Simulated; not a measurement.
# GaGe3 (Pm-3m): a series of runs

One crystal, GaGe3, is run at these levels: LDA, r2SCAN; tasks: band structure, single point, equation of state.

Program: an electronic-structure code. These are calculated values, not measurements. Logs are shortened: lines on timing, memory, paths and dates and some standing lists are left out, and cuts for length are marked.

## 1. The structure

Symmetry: Pm-3m, No. 221, cubic system. Conventional cell: a = 4.278 Å, b = 4.278 Å, c = 4.278 Å, α = 90.00°, β = 90.00°, γ = 90.00°. Ge (site symmetry 4/mmm) has 8 Ge at 3.03 Å and 4 Ga at 3.03 Å as nearest neighbours. Ga (site symmetry m-3m) is surrounded by 12 Ge at 3.03 Å.

The cell comes from a database or a generator and needn't be the stable form of this composition.

## 2. Band structure, LDA

The input, input.yaml:

```yaml
crystal:
  lattice:
    - [4.278466, 0.0, 0.0]
    - [0.0, 4.278466, 0.0]
    - [0.0, 0.0, 4.278466]
  atoms:
    - { symbol: Ge, position: [0.5, 0.5, 0.0] }
    - { symbol: Ge, position: [0.5, 0.0, 0.5] }
    - { symbol: Ge, position: [0.0, 0.5, 0.5] }
    - { symbol: Ga, position: [0.0, 0.0, 0.0] }
hamiltonian:
  xc: lda
  pseudopotentials: { kind: paw }
kpoints:
  mp_grid: { grid: [6, 6, 6] }
  band_path:
    path:
      - [[0.0, 0.0, 0.0], [0.0, 0.5, 0.0], [0.5, 0.5, 0.0], [0.0, 0.0, 0.0], [0.5, 0.5, 0.5], [0.0, 0.5, 0.0]]
      - [[0.5, 0.5, 0.0], [0.5, 0.5, 0.5]]
    npoints: 14
scf:
  occupations: { method: fermi_dirac, width: 0.05 }
  n_extra_bands: 10
output:
  forces: true
  stress: true
  eigenvalues: true
  fatbands: true
```

Potentials or basis: built-in PAW.

The run is started by

```
dft run input.yaml --threads 2 --pin off --max-ram 5632MiB --backend cpu --events-out ev --progress --plain --runs-dir out
```

Output:

```text
Warning: RAYON_NUM_THREADS=2 ignored (pool sized by the plan → 2); use --threads N
scf.n_extra_bands = 10 over 28 filled bands (N_el = 55.0): the run solves 38 bands
Engine: dft, x86_64-unknown-linux-gnu
Pseudopotentials: kind: paw
Pseudopotential: Ge, paw, valence charge 14, recommended cutoff 420 eV (normal), Ge.paw
Pseudopotential: Ga, paw, valence charge 13, recommended cutoff 420 eV (normal), Ga.paw
Functional definition: SPW92
  exchange = slater_x
  correlation = pw_c
Crystal: 4 atoms, lattice volume = 78.318 Å³
Basis set: ecut = 420 eV, 1551 PW (Γ)
Bands: 38, of which v1, the nominal top of the filled ones, is band 28 counted from 1 (27 counted from 0)
Symmetry: 48 space group operations
Space group: Pm-3m (ITA 221), of the structure as read, at distance tolerance 4.3e-5 Å
k-points: 20 of 216
Non-local potential: Ge, projectors of the file, l = 0: 2, l = 1: 2, l = 2: 3, l = 3: 1
Non-local potential: Ga, projectors of the file, l = 0: 2, l = 1: 2, l = 2: 3, l = 3: 1
PAW form: soft (Blöchl's): semilocal exchange-correlation on the pseudo side does not see the compensation charge
PAW frozen core: Ge, regenerated for the run's functional, and the local potential with it (the file was generated under x = pbe(κ = 0.804, μ = 0.2195149727645171), c = pbe(β = 0.06672455060314922))
PAW frozen core: Ga, regenerated for the run's functional, and the local potential with it (the file was generated under x = pbe(κ = 0.804, μ = 0.2195149727645171), c = pbe(β = 0.06672455060314922))
PAW one-centre angular grid: Ge, 590 points (default); XC on 64 Gauss nodes
PAW one-centre angular grid: Ga, 590 points (default); XC on 64 Gauss nodes
Initial density: superposition of atomic densities (neutral atoms: chi_scale 0, normalization atom), corrected by the library's trained network
Initial wavefunctions: pseudopotential atomic-orbital guess
Functional: x = slater, c = lda
SCF iter   1: F=—  HF=-16353.008570 eV  |F-HF|=—  |Δ(HF+E_count)|=         —  Δρ=5.74e-3  dr2=1.32e-2  ethr=1.77e-3  ⟨swp⟩=5.8  Hψ=2887  notcnv=0  defer=11
preconditioner: auto → Kerker (q_TF=auto, 2.572 Å⁻¹)  [metal: Δε(μ)=0.089 eV  Ē_g=22.744 eV  σ=0.050 eV  W_gap=0.37  n_scr=26 (ndim 8)  ℏωp=31.1 eV  f_vac=0.000  D(μ)=2.59/eV (n_scr^D=18)]
SCF iter   2: F=—  HF=-16353.003395 eV  |F-HF|=—  |Δ(HF+E_count)|=   5.17e-3  Δρ=3.31e-3  dr2=5.70e-3  ethr=2.41e-5  ⟨swp⟩=1.4  Hψ=947  notcnv=0  defer=31
SCF iter   3: F=—  HF=-16353.001440 eV  |F-HF|=—  |Δ(HF+E_count)|=   1.96e-3  Δρ=5.42e-4  dr2=2.82e-4  ethr=1.04e-5  ⟨swp⟩=2.0  Hψ=823  notcnv=0  defer=31
SCF iter   4: F=—  HF=-16353.001292 eV  |F-HF|=—  |Δ(HF+E_count)|=   1.48e-4  Δρ=3.15e-4  dr2=5.73e-5  ethr=5.12e-7  ⟨swp⟩=2.0  Hψ=1147  notcnv=0  defer=31
SCF iter   5: F=—  HF=-16353.001266 eV  |F-HF|=—  |Δ(HF+E_count)|=   2.55e-5  Δρ=1.17e-4  dr2=4.87e-6  ethr=1.04e-7  ⟨swp⟩=2.0  Hψ=1256  notcnv=0  defer=31
SCF iter   6: F=—  HF=-16353.001263 eV  |F-HF|=—  |Δ(HF+E_count)|=   3.68e-6  Δρ=2.61e-5  dr2=6.28e-7  ethr=8.85e-9  ⟨swp⟩=2.0  Hψ=1231  notcnv=0  defer=31
SCF iter   7: F=—  HF=-16353.001262 eV  |F-HF|=—  |Δ(HF+E_count)|=   3.99e-7  Δρ=1.40e-5  dr2=1.58e-7  ethr=1.82e-10  ⟨swp⟩=8.8  Hψ=3674  notcnv=0
SCF iter   8: F=-16353.001262 eV  HF=-16353.001262 eV  |F-HF|=2.61e-8  |Δ(HF+E_count)|=   5.61e-8  Δρ=5.77e-6  dr2=3.29e-8  ethr=1.82e-10  ⟨swp⟩=3.7  Hψ=1978  notcnv=0
SCF 1 converged in 8 iterations: F = -16353.001262 eV  dr2 = 3.29e-8
NSCF: frozen V_eff on 86 k-points
SCF converged after 8 iterations
Free energy (F): -16353.001262 eV
Harris-Foulkes:  -16353.001262 eV  (|F-HF|=2.61e-8)
Internal energy: -16352.979090 eV  (E = F + TS)
E sigma→0 (E₀):  -16352.990176 eV
Entropy (-TS):   -0.022172 eV (-5.543 meV/atom)
Fermi energy:    9.921281 eV
--- Per-component energies (eV) ---
  E_band       = -422.527157
  E_kinetic    = 445.743430
  E_local      = -8303.629174  (includes V_loc(G=0)·N_el)
  E_nonlocal   = 1675.768796
  E_hartree    = 3673.422464
  E_xc         = -294.600396
  E_vxc        = -253.539705  (∫ρ·V_xc dr)
  E_paw        = -7719.500376  (= ΣΔE_a)
  E_vpaw       = -1333.720699  (= ΣTr[D̂ρ^β])
  E_aug_tail   = 0.000510  (compensation charges beyond the density's cutoff)
  E_ewald      = -5837.637805
  E_core_change = 7.453459  (= ΣΔE_core)
  E_smearing   = -0.022172  (= −TS)
  E_closure    = 0.000000  (closes the sum)
  Σ components = -16353.001262   (vs F -16353.001262, Δ=0.00e0)
--- Forces (eV/Å), atoms counted from 1 ---
  atom   1  Ge     0.00000000    -0.00000000     0.00000000
  atom   2  Ge     0.00000000    -0.00000000     0.00000000
  atom   3  Ge     0.00000000    -0.00000000     0.00000000
  atom   4  Ga    -0.00000000     0.00000000    -0.00000000
  max |Σ_I F_I| component: 1.70e-28 eV/Å
--- Stress (GPa, compression-positive) ---
       -4.856684       0.000000       0.000000
       -0.000000      -4.856684       0.000000
        0.000000       0.000000      -4.856684
  P = ⅓ Tr σ = -4.8567 GPa (-48.567 kbar)
--- Band table (eV; the first three rows and the last of 20) ---
  k-point 0: bands = ["-14.9277", "-14.9277", "-14.9277", "-14.9170", "-14.8840", "-14.8840", "-14.8542", "-14.8542", "-14.8542", "-14.8360", "-14.8360", "-14.8115", "-14.8000", "-14.8000", "-14.8000", "-4.8771", "-4.8771", "-4.8618", "-4.8618", "-4.8618", "-2.5735", "4.2560", "4.2560", "6.1791", "6.1791", "6.1791", "6.5068", "12.4923", "12.4923", "12.4923", "13.4140", "13.4140", "13.4140", "16.6205", "16.6205", "16.9293", "17.0328", "17.0328"]
  k-point 1: bands = ["-14.9265", "-14.9197", "-14.9197", "-14.9119", "-14.8834", "-14.8795", "-14.8553", "-14.8544", "-14.8544", "-14.8402", "-14.8359", "-14.8154", "-14.8085", "-14.8085", "-14.8000", "-4.8762", "-4.8736", "-4.8645", "-4.8645", "-4.8617", "-2.3535", "2.8821", "4.3471", "5.9606", "6.4200", "6.4200", "8.5725", "11.6072", "11.6609", "11.6609", "12.2915", "13.2805", "13.2805", "16.9910", "17.2359", "18.0344", "18.2294", "18.2642"]
  k-point 2: bands = ["-14.9241", "-14.8993", "-14.8981", "-14.8981", "-14.8818", "-14.8681", "-14.8577", "-14.8553", "-14.8553", "-14.8513", "-14.8357", "-14.8309", "-14.8309", "-14.8255", "-14.8000", "-4.8745", "-4.8699", "-4.8699", "-4.8668", "-4.8616", "-1.7020", "1.0340", "4.5520", "6.2541", "7.1270", "7.1270", "9.9249", "9.9249", "10.4157", "10.7150", "11.5509", "13.8563", "13.8563", "16.6318", "16.7040", "16.7040", "17.8385", "17.9829"]
  k-point 19: bands = ["-14.8964", "-14.8964", "-14.8964", "-14.8941", "-14.8920", "-14.8920", "-14.8920", "-14.8440", "-14.8440", "-14.8439", "-14.8439", "-14.8439", "-14.8095", "-14.8095", "-14.8095", "-4.8887", "-4.8887", "-4.8887", "-4.8484", "-4.8484", "2.0917", "2.0917", "2.0917", "4.6048", "4.6496", "5.0849", "5.0849", "5.0849", "16.4295", "16.4295", "16.4933", "16.4933", "16.4933", "18.3183", "18.3183", "18.3183", "21.9011", "21.9011"]
```

It took 4.5 s on 2 threads of AMD EPYC 7R13 (Zen 3), shared host; peak memory 0.44 GiB.

What came out:

```yaml
Free_energy: -16353.0013 eV
Pressure: -4.9 GPa
Band_gap_on_the_k_mesh: none (metal or under the smearing width)
```

Levels at the corners of the path, in eV from the Fermi level:
| point | band 26 | band 27 | band 28 | band 29 | band 30 | band 31 |
| --- | --- | --- | --- | --- | --- | --- |
| Γ | -3.74 | -3.41 | 2.57 | 2.57 | 2.57 | 3.49 |
| X | -1.89 | -1.29 | -1.29 | 0.01 | 0.26 | 4.27 |
| M | -0.21 | -0.21 | 0.07 | 0.26 | 0.26 | 0.61 |
| Γ | -3.74 | -3.41 | 2.57 | 2.57 | 2.57 | 3.49 |
| R | -4.84 | -4.84 | -4.84 | 6.51 | 6.51 | 6.57 |
| X | -1.89 | -1.29 | -1.29 | 0.01 | 0.26 | 4.27 |
| M | -0.21 | -0.21 | 0.07 | 0.26 | 0.26 | 0.61 |
| R | -4.84 | -4.84 | -4.84 | 6.51 | 6.51 | 6.57 |

Caveat: the PAW data sets come from PBE, with cores solved anew for the run's functional, which leaves a small shift of forces and pressure.

## 3. Single point, LDA, 18.40 Å³/atom (volume scaled by 0.94)

The input, input.yaml:

```yaml
crystal:
  lattice:
    - [4.1911258602, 0.0, 0.0]
    - [0.0, 4.1911258602, 0.0]
    - [0.0, 0.0, 4.1911258602]
  atoms:
    - { symbol: Ge, position: [0.5, 0.5, 0.0] }
    - { symbol: Ge, position: [0.5, 0.0, 0.5] }
    - { symbol: Ge, position: [0.0, 0.5, 0.5] }
    - { symbol: Ga, position: [0.0, 0.0, 0.0] }
hamiltonian:
  xc: lda
  pseudopotentials: { kind: paw }
kpoints:
  mp_grid: { grid: [6, 6, 6] }
scf:
  occupations: { method: fermi_dirac, width: 0.05 }
output:
  forces: true
  stress: true
  eigenvalues: true
  write_density: true
  write_potential: true
  elf: true
  volumetric_format: npy
```

Potentials or basis: built-in PAW.

The run is started by

```
dft run input.yaml --threads 2 --pin off --max-ram 5632MiB --backend cpu --events-out ev --progress --plain --runs-dir out
```

It took 2 s on 2 threads of AMD EPYC 7R13 (Zen 3), shared host; peak memory 0.41 GiB.

Results (log left out):

* Free energy: -16353.0966 eV
* Pressure: -1.4 GPa
* Band gap on the k mesh: none (metal or under the smearing width)

Caveat: the PAW data sets come from PBE, with cores solved anew for the run's functional, which leaves a small shift of forces and pressure.

## 4. Single point, LDA, 18.80 Å³/atom (volume scaled by 0.96)

input.yaml, as its differences from that of step 3:

```diff
@@ -2,5 +2,5 @@
   lattice:
-    - [4.1911258602, 0.0, 0.0]
-    - [0.0, 4.1911258602, 0.0]
-    - [0.0, 0.0, 4.1911258602]
+    - [4.2206418035, 0.0, 0.0]
+    - [0.0, 4.2206418035, 0.0]
+    - [0.0, 0.0, 4.2206418035]
   atoms:
@@ -21,5 +21 @@
   eigenvalues: true
-  write_density: true
-  write_potential: true
-  elf: true
-  volumetric_format: npy
```

The run is started by

```
dft run input.yaml --threads 2 --pin off --max-ram 5632MiB --backend cpu --events-out ev --progress --plain --runs-dir out
```

It took 1.3 s on 2 threads of AMD EPYC 7R13 (Zen 3), shared host; peak memory 0.4 GiB.

The run converged. Its results:

| Property | Result |
| --- | --- |
| Free energy | -16353.0762 eV |
| Pressure | -2.7 GPa |
| Band gap on the k mesh | none (metal or under the smearing width) |

Caveat: the PAW data sets come from PBE, with cores solved anew for the run's functional, which leaves a small shift of forces and pressure.

## 5. Single point, LDA, 19.19 Å³/atom (volume scaled by 0.98)

input.yaml, as its differences from that of step 4:

```diff
@@ -2,5 +2,5 @@
   lattice:
-    - [4.2206418035, 0.0, 0.0]
-    - [0.0, 4.2206418035, 0.0]
-    - [0.0, 0.0, 4.2206418035]
+    - [4.2497505979, 0.0, 0.0]
+    - [0.0, 4.2497505979, 0.0]
+    - [0.0, 0.0, 4.2497505979]
   atoms:
@@ -21 +21,5 @@
   eigenvalues: true
+  write_density: true
+  write_potential: true
+  elf: true
+  volumetric_format: npy
```

The run is started by

```
dft run input.yaml --threads 2 --pin off --max-ram 5632MiB --backend cpu --events-out ev --progress --plain --runs-dir out
```

It took 1.7 s on 2 threads of AMD EPYC 7R13 (Zen 3), shared host; peak memory 0.41 GiB.

Results (log left out):

```
Free energy            : -16353.0439 eV
Pressure               : -3.8 GPa
Band gap on the k mesh : none (metal or under the smearing width)
```

Caveat: the PAW data sets come from PBE, with cores solved anew for the run's functional, which leaves a small shift of forces and pressure.

## 6. Single point, LDA, 19.58 Å³/atom

input.yaml, as its differences from that of step 5:

```diff
@@ -2,5 +2,5 @@
   lattice:
-    - [4.2497505979, 0.0, 0.0]
-    - [0.0, 4.2497505979, 0.0]
-    - [0.0, 0.0, 4.2497505979]
+    - [4.278466, 0.0, 0.0]
+    - [0.0, 4.278466, 0.0]
+    - [0.0, 0.0, 4.278466]
   atoms:
@@ -21,5 +21 @@
   eigenvalues: true
-  write_density: true
-  write_potential: true
-  elf: true
-  volumetric_format: npy
```

Potentials or basis: built-in PAW.

The run is started by

```
dft run input.yaml --threads 2 --pin off --max-ram 5632MiB --backend cpu --events-out ev --progress --plain --runs-dir out
```

It took 1.4 s on 2 threads of AMD EPYC 7R13 (Zen 3), shared host; peak memory 0.41 GiB.

The run converged. Its results:

| Property | Result |
| --- | --- |
| Free energy | -16353.0013 eV |
| Pressure | -4.9 GPa |
| Band gap on the k mesh | none (metal or under the smearing width) |

Caveat: the PAW data sets come from PBE, with cores solved anew for the run's functional, which leaves a small shift of forces and pressure.

## 7. Single point, LDA, 19.97 Å³/atom (volume scaled by 1.02)

input.yaml, as its differences from that of step 6:

```diff
@@ -2,5 +2,5 @@
   lattice:
-    - [4.278466, 0.0, 0.0]
-    - [0.0, 4.278466, 0.0]
-    - [0.0, 0.0, 4.278466]
+    - [4.3068010377, 0.0, 0.0]
+    - [0.0, 4.3068010377, 0.0]
+    - [0.0, 0.0, 4.3068010377]
   atoms:
```

The run is started by

```
dft run input.yaml --threads 2 --pin off --max-ram 5632MiB --backend cpu --events-out ev --progress --plain --runs-dir out
```

Run time: 1.3 s. Hardware: 2 threads of AMD EPYC 7R13 (Zen 3), shared host; peak memory 0.41 GiB.

Results (log left out):

```
Free energy            : -16352.9493 eV
Pressure               : -5.7 GPa
Band gap on the k mesh : none (metal or under the smearing width)
```

Caveat: the PAW data sets come from PBE, with cores solved anew for the run's functional, which leaves a small shift of forces and pressure.

## 8. Single point, LDA, 20.36 Å³/atom (volume scaled by 1.04)

input.yaml, as its differences from that of step 7:

```diff
@@ -2,5 +2,5 @@
   lattice:
-    - [4.3068010377, 0.0, 0.0]
-    - [0.0, 4.3068010377, 0.0]
-    - [0.0, 0.0, 4.3068010377]
+    - [4.3347680618, 0.0, 0.0]
+    - [0.0, 4.3347680618, 0.0]
+    - [0.0, 0.0, 4.3347680618]
   atoms:
@@ -21 +21,5 @@
   eigenvalues: true
+  write_density: true
+  write_potential: true
+  elf: true
+  volumetric_format: npy
```

The run is started by

```
dft run input.yaml --threads 2 --pin off --max-ram 5632MiB --backend cpu --events-out ev --progress --plain --runs-dir out
```

Run time: 2.1 s. Hardware: 2 threads of AMD EPYC 7R13 (Zen 3), shared host; peak memory 0.41 GiB.

Results (log left out):

```yaml
Free_energy: -16352.8893 eV
Pressure: -6.5 GPa
Band_gap_on_the_k_mesh: none (metal or under the smearing width)
```

Caveat: the PAW data sets come from PBE, with cores solved anew for the run's functional, which leaves a small shift of forces and pressure.

## 9. Single point, LDA, 20.75 Å³/atom (volume scaled by 1.06)

input.yaml, as its differences from that of step 8:

```diff
@@ -2,5 +2,5 @@
   lattice:
-    - [4.3347680618, 0.0, 0.0]
-    - [0.0, 4.3347680618, 0.0]
-    - [0.0, 0.0, 4.3347680618]
+    - [4.3623787939, 0.0, 0.0]
+    - [0.0, 4.3623787939, 0.0]
+    - [0.0, 0.0, 4.3623787939]
   atoms:
@@ -21,5 +21 @@
   eigenvalues: true
-  write_density: true
-  write_potential: true
-  elf: true
-  volumetric_format: npy
```

Potentials or basis: built-in PAW.

The run is started by

```
dft run input.yaml --threads 2 --pin off --max-ram 5632MiB --backend cpu --events-out ev --progress --plain --runs-dir out
```

It took 1.6 s on 2 threads of AMD EPYC 7R13 (Zen 3), shared host; peak memory 0.41 GiB.

It converged, with:

```yaml
Free_energy: -16352.8221 eV
Pressure: -7.2 GPa
Band_gap_on_the_k_mesh: none (metal or under the smearing width)
```

Caveat: the PAW data sets come from PBE, with cores solved anew for the run's functional, which leaves a small shift of forces and pressure.

## 10. Equation of state, LDA

No new run: the results of the series are fitted here.

What came out:

```
Equilibrium volume : 18.02 Å³/atom (rough: see the caveat)
Bulk modulus       : 71 GPa (rough)
```

Energy against volume, from the lowest point:
| volume (Å³/atom) | energy (meV/atom) |
| --- | --- |
| 18.405 | 0.00 |
| 18.796 | 5.10 |
| 19.188 | 13.16 |
| 19.580 | 23.83 |
| 19.971 | 36.80 |
| 20.363 | 51.82 |
| 20.754 | 68.63 |

Caveat: the minimum lies near or beyond the end of the volumes run.

## 11. Band structure, r2SCAN

The input, input.yaml:

```yaml
crystal:
  lattice:
    - [4.278466, 0.0, 0.0]
    - [0.0, 4.278466, 0.0]
    - [0.0, 0.0, 4.278466]
  atoms:
    - { symbol: Ge, position: [0.5, 0.5, 0.0] }
    - { symbol: Ge, position: [0.5, 0.0, 0.5] }
    - { symbol: Ge, position: [0.0, 0.5, 0.5] }
    - { symbol: Ga, position: [0.0, 0.0, 0.0] }
hamiltonian:
  xc: r2scan
  pseudopotentials: { kind: paw }
kpoints:
  mp_grid: { grid: [6, 6, 6] }
  band_path:
    path:
      - [[0.0, 0.0, 0.0], [0.0, 0.5, 0.0], [0.5, 0.5, 0.0], [0.0, 0.0, 0.0], [0.5, 0.5, 0.5], [0.0, 0.5, 0.0]]
      - [[0.5, 0.5, 0.0], [0.5, 0.5, 0.5]]
    npoints: 14
scf:
  occupations: { method: fermi_dirac, width: 0.05 }
  n_extra_bands: 10
output:
  forces: true
  stress: true
  eigenvalues: true
  fatbands: false
```

The run is started by

```
dft run input.yaml --threads 2 --pin off --max-ram 5632MiB --backend cpu --events-out ev --progress --plain --runs-dir out
```

It took 5.9 s on 2 threads of AMD EPYC 7R13 (Zen 3), shared host; peak memory 0.57 GiB.

It converged, with:

- Free energy: -16697.0321 eV
- Pressure: -2.3 GPa
- Band gap on the k mesh: none (metal or under the smearing width)

Levels at the corners of the path, in eV from the Fermi level:
```csv
point,band 25,band 26,band 27,band 28,band 29,band 30,band 31,band 32
Γ,-4.10,-4.10,-3.33,2.70,2.70,2.70,3.71,3.71
X,-2.12,-2.12,-1.49,-1.49,0.02,0.34,4.68,4.89
M,-0.68,-0.10,-0.10,-0.02,0.16,0.16,0.79,1.62
Γ,-4.10,-4.10,-3.33,2.70,2.70,2.70,3.71,3.71
R,-5.43,-5.19,-5.19,-5.19,6.96,6.96,7.02,7.02
X,-2.12,-2.12,-1.49,-1.49,0.02,0.34,4.68,4.89
M,-0.68,-0.10,-0.10,-0.02,0.16,0.16,0.79,1.62
R,-5.43,-5.19,-5.19,-5.19,6.96,6.96,7.02,7.02
```

Caveat: the PAW data sets come from PBE, with cores solved anew for the run's functional, which leaves a small shift of forces and pressure.

## 12. Summary

```tsv
task	level	cutoff (eV)	points for each segment of the path	gap on the mesh (eV)	pressure (GPa)
band structure	LDA	420	14	none	-4.9
equation of state	LDA	420	-	-	-
band structure	r2SCAN	500	14	none	-2.3
```

Alike in all rows: potentials or basis built-in PAW; no spin polarisation; cell as given; k mesh 6 × 6 × 6; smearing fermi-dirac 0.05 eV.

Caveats: the PAW data sets come from PBE, with cores solved anew for the run's functional, which leaves a small shift of forces and pressure (some runs); the minimum lies near or beyond the end of the volumes run (some runs).

Total energies depend on the potentials used, so only differences within one code and one set of settings carry meaning.
